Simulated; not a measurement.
# H₄InNOS: one molecule under many settings

Aim: run H₄InNOS under a spread of inputs, and see what each costs and gives.

Computed with an electronic-structure code, Gaussian basis. Level: the settings change from run to run.

## (1) The geometry

The geometry comes from an earlier relaxation with PBE0-D4 in a triple-zeta def2 set; it is a stationary point, not always the lowest conformer. In takes a core potential in def2 sets; no spin-orbit term is included.

SMILES `[NH2][In]([OH])[SH]`, 8 atoms, charge 0, spin multiplicity 1.

Atoms are counted from 1 here; the program's logs count them from 0.

Bond lengths: N1–In2 2.012 Å, N1–H5 1.010 Å, N1–H6 1.011 Å, In2–O3 1.981 Å, In2–S4 2.379 Å, O3–H7 0.960 Å, S4–H8 1.344 Å. Angles: In2–N1–H5 116.5°, In2–N1–H6 114.7°, H5–N1–H6 109.0°, N1–In2–O3 115.3°, N1–In2–S4 125.8°, O3–In2–S4 118.7°, In2–O3–H7 113.4°, In2–S4–H8 93.4°.

As a file:

```xyz
8
charge 0, multiplicity 1
N    -0.66283    1.44774   -0.60160
In    0.22354   -0.16971    0.20116
O     1.91010    0.18773    1.17627
S    -0.67492   -2.37190    0.24197
H    -1.23974    1.28809   -1.41495
H    -0.03978    2.22186   -0.78746
H     2.25997   -0.58374    1.62706
H    -1.77635   -2.02005   -0.44247
```

## (2) LC-wPBE/ANO-RCC-VTZP

in.yaml

```yaml
crystal:
  periodic: [false, false, false]
  atoms:
    - {symbol: N, position_ang: [-0.662834, 1.447738, -0.601598]}
    - {symbol: In, position_ang: [0.223543, -0.169714, 0.201156]}
    - {symbol: O, position_ang: [1.910103, 0.187730, 1.176274]}
    - {symbol: S, position_ang: [-0.674918, -2.371904, 0.241972]}
    - {symbol: H, position_ang: [-1.239740, 1.288091, -1.414947]}
    - {symbol: H, position_ang: [-0.039778, 2.221862, -0.787461]}
    - {symbol: H, position_ang: [2.259975, -0.583744, 1.627060]}
    - {symbol: H, position_ang: [-1.776351, -2.020050, -0.442466]}
basis:
  gaussian: {orbitals: ANO-RCC-VTZP}
hamiltonian: {xc: {name: LC-wPBE}}
output: {forces: true}
```

On the command line:

```console
dft run in.yaml --threads 4 --pin off --events-out ev --progress --plain --max-ram 10444MiB
```

The program printed, cut to the lines that bear on the results:

```text
Functional definition: LC-wPBE
  name "LC-wPBE"
  cite "Vydrov & Scuseria, J. Chem. Phys. 125, 234109 (2006) doi:10.1063/1.2409292"
  cite "Heyd & Scuseria, J. Chem. Phys. 120, 7274 (2004) doi:10.1063/1.1668634"
  cite "Ernzerhof & Perdew, J. Chem. Phys. 109, 3313 (1998) doi:10.1063/1.476928"
  cite "Perdew, Burke & Ernzerhof, Phys. Rev. Lett. 77, 3865 (1996) doi:10.1103/PhysRevLett.77.3865"
  parent pbe
[...]
1635 factors; their error is unknown
473 factors; integrals over basis functions are off by at most 7.5e-5 eV
[...]
mean field -174484.58543211 eV, -6412.1902447301 hartree, gradient 5.9e-5 eV, S^2 0.000000; 0 other end points of the search recorded, 0 dependent functions left out
[...]
reference -174484.58543212 eV, -6412.1902447305 hartree; 42, 42 occupied and 176, 176 virtual orbitals, 1635 factors
Total energy: -174484.58543212 eV, -6412.1902447305 hartree
Relativity: scalar
Atom 0 at    -0.662834     1.447738    -0.601598 Å, force     0.256646    -0.306676    -0.056803 eV/Å
Atom 1 at     0.223543    -0.169714     0.201156 Å, force    -0.091354     0.086165     0.070312 eV/Å
Atom 2 at     1.910103     0.187730     1.176274 Å, force    -0.218015    -0.227848    -0.092630 eV/Å
Atom 3 at    -0.674918    -2.371904     0.241972 Å, force    -0.000445     0.348512    -0.104990 eV/Å
Atom 4 at    -1.239740     1.288091    -1.414947 Å, force     0.002053     0.058908     0.088588 eV/Å
Atom 5 at    -0.039778     2.221862    -0.787461 Å, force    -0.097416    -0.030694     0.040451 eV/Å
Atom 6 at     2.259975    -0.583744     1.627060 Å, force     0.023333     0.127297    -0.027497 eV/Å
Atom 7 at    -1.776351    -2.020050    -0.442466 Å, force     0.125198    -0.055664     0.082568 eV/Å
Dipole moment:    -0.160062    -0.022184    -0.342612 e Å
```

It took 9.5 s on 4 threads of AMD EPYC 7B13, shared host; peak memory 0.74 GiB.

Largest force 0.404 eV/Å, dipole 1.82 D.

## (3) revPBE/def2-SVPD

Changes to in.yaml since step 2:

```diff
@@ -12,4 +12,3 @@
 basis:
-  gaussian: {orbitals: ANO-RCC-VTZP}
-hamiltonian: {xc: {name: LC-wPBE}}
-output: {forces: true}
+  gaussian: {orbitals: def2-SVPD}
+hamiltonian: {xc: {name: revPBE}}
```

Launched as before.

The program printed:

```text
Functional definition: revPBE
  name "revPBE"
  cite "Zhang & Yang, Phys. Rev. Lett. 80, 890 (1998) doi:10.1103/PhysRevLett.80.890"
  cite "Perdew, Burke & Ernzerhof, Phys. Rev. Lett. 77, 3865 (1996) doi:10.1103/PhysRevLett.77.3865"
  parameter kappa = 1.245
  parameter beta = 0.06672455060314922
  exchange = pbe_x(kappa = kappa, mu = beta*pi^2/3)
  correlation = pbe_c(beta = beta)
1239 factors; their error is unknown
mean field evaluation 1: about -19588.4073 eV, gradient 9.2e1 eV
mean field evaluation 2: about -19433.0830 eV, gradient 2.2e2 eV
mean field evaluation 4: about -19603.3679 eV, gradient 2.7e1 eV
mean field evaluation 8: about -19605.4970 eV, gradient 3.6e-1 eV
mean field evaluation 16: about -19605.4655 eV, gradient 1.7e-4 eV
mean field -19605.46546365 eV, -720.4875667274 hartree, gradient 4.6e-5 eV, S^2 0.000000; 0 other end points of the search recorded, 0 dependent functions left out
reference -19605.46553660 eV, -720.4875694083 hartree; 28, 28 occupied and 106, 106 virtual orbitals, 1239 factors
Total energy: -19605.46553660 eV, -720.4875694083 hartree
```

It took 0.95 s on 4 threads of AMD EPYC 7B13, shared host.

## (4) SVWN5/def2-TZVPP

Options: charge +1, multiplicity 2.

Changes to in.yaml since step 3:

```diff
@@ -12,3 +12,6 @@
 basis:
-  gaussian: {orbitals: def2-SVPD}
-hamiltonian: {xc: {name: revPBE}}
+  gaussian: {orbitals: def2-TZVPP}
+total_charge: 1
+magnetization: {spin_polarized: true, initial_magnetization: 1}
+hamiltonian: {xc: {name: SVWN5}}
+output: {forces: true}
```

Launched as before.

The program printed, cut to the lines that bear on the results:

```text
Functional definition: SVWN5
  name "SVWN5"
  cite "Dirac, Proc. Camb. Phil. Soc. 26, 376 (1930) doi:10.1017/S0305004100016108"
  cite "Slater, Phys. Rev. 81, 385 (1951) doi:10.1103/PhysRev.81.385"
  cite "Vosko, Wilk & Nusair, Can. J. Phys. 58, 1200 (1980) doi:10.1139/p80-159"
[...]
1214 factors; their error is unknown
[...]
mean field -19533.23795613 eV, -717.8332547835 hartree, gradient 2.2e-5 eV, S^2 0.753734; 8 other end points of the search recorded, 0 dependent functions left out
[...]
reference -19533.23800076 eV, -717.8332564235 hartree; 28, 27 occupied and 182, 183 virtual orbitals, 1214 factors
Total energy: -19533.23800076 eV, -717.8332564235 hartree
Atom 0 at    -0.662834     1.447738    -0.601598 Å, force     0.526067    -0.731298    -0.043123 eV/Å
Atom 1 at     0.223543    -0.169714     0.201156 Å, force     0.591528    -0.021541     0.775420 eV/Å
Atom 2 at     1.910103     0.187730     1.176274 Å, force    -0.873076     0.703078    -0.673972 eV/Å
Atom 3 at    -0.674918    -2.371904     0.241972 Å, force     0.295961    -0.254210     0.089870 eV/Å
Atom 4 at    -1.239740     1.288091    -1.414947 Å, force    -0.763899     0.070676    -0.439692 eV/Å
Atom 5 at    -0.039778     2.221862    -0.787461 Å, force     0.289754     0.841500     0.101997 eV/Å
Atom 6 at     2.259975    -0.583744     1.627060 Å, force     0.398558    -0.691751     0.370557 eV/Å
Atom 7 at    -1.776351    -2.020050    -0.442466 Å, force    -0.464893     0.083546    -0.181058 eV/Å
Dipole moment:    -0.522728     0.002138    -0.508344 e Å
```

Run time: 7 s. Hardware: 4 threads of AMD EPYC 7B13, shared host; peak memory 0.58 GiB.

Largest force 1.308 eV/Å, ⟨S²⟩ 0.754.

## (5) CCSD/ANO-RCC-VTZP

This run has atoms shaken by 0.03 Å, correlated electrons set to all.

in.yaml

```yaml
crystal:
  periodic: [false, false, false]
  atoms:
    - {symbol: N, position_ang: [-0.676234, 1.415969, -0.665070]}
    - {symbol: In, position_ang: [0.230688, -0.228555, 0.210713]}
    - {symbol: O, position_ang: [1.900655, 0.200673, 1.222417]}
    - {symbol: S, position_ang: [-0.668545, -2.379499, 0.246741]}
    - {symbol: H, position_ang: [-1.243326, 1.234320, -1.387025]}
    - {symbol: H, position_ang: [-0.010154, 2.252584, -0.767132]}
    - {symbol: H, position_ang: [2.308410, -0.604124, 1.628142]}
    - {symbol: H, position_ang: [-1.800954, -2.067226, -0.420021]}
basis:
  gaussian: {orbitals: ANO-RCC-VTZP}
hamiltonian: {xc: {name: HF}}
correlation: {method: ccsd, electrons: all}
```

The command is unchanged.

The program printed, cut to the lines that bear on the results:

```text
Functional definition: HF
  name "HF"
  cite "Fock, Z. Phys. 61, 126 (1930) doi:10.1007/BF01340294"
  parent pbe
[...]
1466 factors; integrals over basis functions are off by at most 1.1e-3 eV
[...]
mean field -174388.67554104 eV, -6408.6656212435 hartree, gradient 2.0e-6 eV, S^2 0.000000; 0 other end points of the search recorded, 0 dependent functions left out
reference -174388.67554104 eV, -6408.6656212435 hartree; 42, 42 occupied and 176, 176 virtual orbitals, 1466 factors
second order -40.65282414 eV of doubles, -0.00000000 eV of singles
cycle   1  -38.93528832 eV  change     1.7e0 eV  update   1.4e-1
[...]
cycle  12  -40.01717978 eV  change   -2.2e-5 eV  update   9.8e-6
Total energy: -174428.69272083 eV, -6410.1362254760 hartree
Relativity: scalar
```

Run time: 3.7 min. Hardware: 4 threads of AMD EPYC 7B13, shared host; peak memory 6.8 GiB.

T1 0.010.

## (6) revPBE0/def2-SVP

Set apart from the defaults: the search for lower states set to off.

in.yaml

```yaml
crystal:
  periodic: [false, false, false]
  atoms:
    - {symbol: N, position_ang: [-0.662834, 1.447738, -0.601598]}
    - {symbol: In, position_ang: [0.223543, -0.169714, 0.201156]}
    - {symbol: O, position_ang: [1.910103, 0.187730, 1.176274]}
    - {symbol: S, position_ang: [-0.674918, -2.371904, 0.241972]}
    - {symbol: H, position_ang: [-1.239740, 1.288091, -1.414947]}
    - {symbol: H, position_ang: [-0.039778, 2.221862, -0.787461]}
    - {symbol: H, position_ang: [2.259975, -0.583744, 1.627060]}
    - {symbol: H, position_ang: [-1.776351, -2.020050, -0.442466]}
basis:
  gaussian: {orbitals: def2-SVP}
hamiltonian: {xc: {name: revPBE0}}
scf: {lower_state_search: off}
output: {forces: true}
```

The command is unchanged.

The program printed, cut to the lines that bear on the results:

```text
Functional definition: revPBE0
  name "revPBE0"
  cite "Zhang & Yang, Phys. Rev. Lett. 80, 890 (1998) doi:10.1103/PhysRevLett.80.890"
  cite "Adamo & Barone, J. Chem. Phys. 110, 6158 (1999) doi:10.1063/1.478522"
  cite "Perdew, Burke & Ernzerhof, Phys. Rev. Lett. 77, 3865 (1996) doi:10.1103/PhysRevLett.77.3865"
[...]
981 factors; integrals over basis functions are off by at most 1.1e-3 eV
[...]
mean field -19603.86043786 eV, -720.4285831175 hartree, gradient 1.0e-6 eV, S^2 0.000000; 0 other end points of the search recorded, 0 dependent functions left out
[...]
reference -19603.86047990 eV, -720.4285846623 hartree; 28, 28 occupied and 64, 64 virtual orbitals, 981 factors
Total energy: -19603.86047990 eV, -720.4285846623 hartree
Atom 0 at    -0.662834     1.447738    -0.601598 Å, force    -0.190960     0.089889     0.120008 eV/Å
Atom 1 at     0.223543    -0.169714     0.201156 Å, force    -0.029185    -0.000227    -0.038297 eV/Å
Atom 2 at     1.910103     0.187730     1.176274 Å, force     0.337508     0.230284     0.148275 eV/Å
Atom 3 at    -0.674918    -2.371904     0.241972 Å, force    -0.000651    -0.446808     0.101109 eV/Å
Atom 4 at    -1.239740     1.288091    -1.414947 Å, force    -0.185196    -0.001885    -0.254480 eV/Å
Atom 5 at    -0.039778     2.221862    -0.787461 Å, force     0.168049     0.239522    -0.066218 eV/Å
Atom 6 at     2.259975    -0.583744     1.627060 Å, force     0.088224    -0.152443     0.098787 eV/Å
Atom 7 at    -1.776351    -2.020050    -0.442466 Å, force    -0.187788     0.041668    -0.109184 eV/Å
Dipole moment:    -0.163091     0.011758    -0.351954 e Å
Checks for a lower state left out: stability, starts, cluster_reference, orbital_swaps, neighbouring_geometries, increment
```

It took 0.95 s on 4 threads of AMD EPYC 7B13, shared host.

Largest force 0.458 eV/Å, dipole 1.86 D.

(Part 1 of 2 ends here.)
